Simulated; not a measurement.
# SbPb (Cmmm): convergence test of the plane-wave cutoff in Python

A script is to give a convergence test of the plane-wave cutoff; the system is SbPb (Cmmm).

Program: an electronic-structure code, driven from Python. Level of theory: DFT PBEsol, plane waves, PAW. These are calculated values, not measurements.

**1. The system**

The structure is orthorhombic, space group Cmmm (No. 65). Conventional cell: a = 4.152 Å, b = 5.361 Å, c = 5.453 Å, α = 90.00°, β = 90.00°, γ = 90.00°. Sb (site symmetry mmm) has 4 Sb at 3.39 Å and 8 Pb at 3.43 to 3.82 Å in its first shell of neighbours. Pb (site symmetry mmm) is surrounded by 4 Pb at 3.39 Å and 8 Sb at 3.43 to 3.82 Å.

The script holds or builds the structure itself.

**2. The code**

Input file ecut_sbpb.py:

```python
"""Cutoff test for SbPb."""

import csv

import dft as az
from pymatgen.core import Lattice, Structure
from pymatgen.io.ase import AseAtomsAdaptor

pmg_structure = Structure(
    Lattice([[2.075821, -2.680329, 0.0], [2.075821, 2.680329, 0.0], [0.0, 0.0, 5.453475]]),
    ["Sb", "Pb"],
    [
        [0.5, 0.5, 0.5],
        [0.0, 0.0, 0.0],
    ],
)
sbpb = az.Crystal.from_ase(AseAtomsAdaptor.get_atoms(pmg_structure))

job = (
    sbpb.calculation()
    .scf(tolerance=1e-07, extra_bands=4, self_checks="low")
    .functional("pbesol")
    .occupations("methfessel_paxton", width=20 * az.meV)
    .kpoints(7, 7, 4, center="monkhorst-pack")
)

rows = []
for value in [250, 300, 350, 400, 450, 500]:
    summary = job.basis(value).run(threads=1, backend="cpu").report
    rows.append((value, summary["free_energy_ev"] / len(summary["lattice"]["sites"]), summary["n_iterations"], summary["n_pw"]))

with open("ecut.csv", "w", newline="") as handle:
    writer = csv.writer(handle)
    writer.writerow(["cutoff (eV)", "F/atom (eV)", "iterations", "plane waves"])
    writer.writerows([round(v, 5) if isinstance(v, float) else v for v in row] for row in rows)

# the last row is the reference
for row in rows[:-1]:
    shift = 1000 * (row[1] - rows[-1][1])
    print(f"{row[0]}: {shift:+.2f} meV/atom" + ("  (within 5 meV)" if abs(shift) < 5 else ""))
```

**3. Launch**

The run is started by

```sh
$ python ecut_sbpb.py
```

Log:

```text
DeckWarning: basis.ecutwfc = 250 eV is below the records' recommended 420 eV, and the density's cutoff is lower with it unless basis.ecutrho_ratio is high enough to keep the records' density cutoff: compare with a run at a higher cutoff
DeckWarning: basis.ecutwfc = 300 eV is below the records' recommended 420 eV, and the density's cutoff is lower with it unless basis.ecutrho_ratio is high enough to keep the records' density cutoff: compare with a run at a higher cutoff
DeckWarning: basis.ecutwfc = 350 eV is below the records' recommended 420 eV, and the density's cutoff is lower with it unless basis.ecutrho_ratio is high enough to keep the records' density cutoff: compare with a run at a higher cutoff
DeckWarning: basis.ecutwfc = 400 eV is below the records' recommended 420 eV, and the density's cutoff is lower with it unless basis.ecutrho_ratio is high enough to keep the records' density cutoff: compare with a run at a higher cutoff
250: +865.95 meV/atom
300: +68.41 meV/atom
350: +3.31 meV/atom  (within 5 meV)
400: +1.22 meV/atom  (within 5 meV)
450: +0.38 meV/atom  (within 5 meV)
```

(Warnings from the package without file and line.)

It took 5.5 s on 1 thread of Intel Xeon 6975P-C (Granite Rapids), shared host; peak memory 0.49 GiB.

File ecut.csv afterwards:

```csv
cutoff (eV),F/atom (eV),iterations,plane waves
250,-9080.54156,6,553
300,-9081.33911,6,693
350,-9081.4042,6,927
400,-9081.4063,6,1107
450,-9081.40713,6,1301
500,-9081.40752,6,1537
```

**4. What each run gave**

One row for each of the 6 runs:

```
run  cutoff (eV)  energy from run 6 (meV/atom)  SCF cycles  CPU time (s)
  1          250                        865.95           6           0.5
  2          300                         68.41           6          0.58
  3          350                          3.31           6          0.62
  4          400                          1.22           6          0.67
  5          450                          0.38           6          0.83
  6          500                          0.00           6           0.9
```

Energies are free energies F = E - TS of the smeared occupations. 

**5. What came out**

| quantity | value |
| --- | --- |
| runs compared | 6 |
| last run but one, from the last | +0.38 meV/atom |
| within 5 meV/atom of the last run from | 350 |

What this shows: Runs 1, 2, 3, 4: each has a cutoff under the recommended one; the sweep itself shows how far that matters. From 350 eV on it stays within 5 meV an atom of the value at 500 eV; the first row (250 eV) is off by 866.0 meV and the last but one by 0.38 meV. The energy falls steadily, as expected when plane waves are added. Caveats:
- For a metal this k-point mesh is coarse: on a finer one energies can move by several to tens of meV an atom and pressures by half a GPa or more, differences at one mesh by less.
- Spin-orbit coupling, which matters for elements this heavy, is left out.
- The structure comes from a database of computed cells and needn't be a stable or known phase.
- Shifts are counted from the last row, which is itself no proven limit.
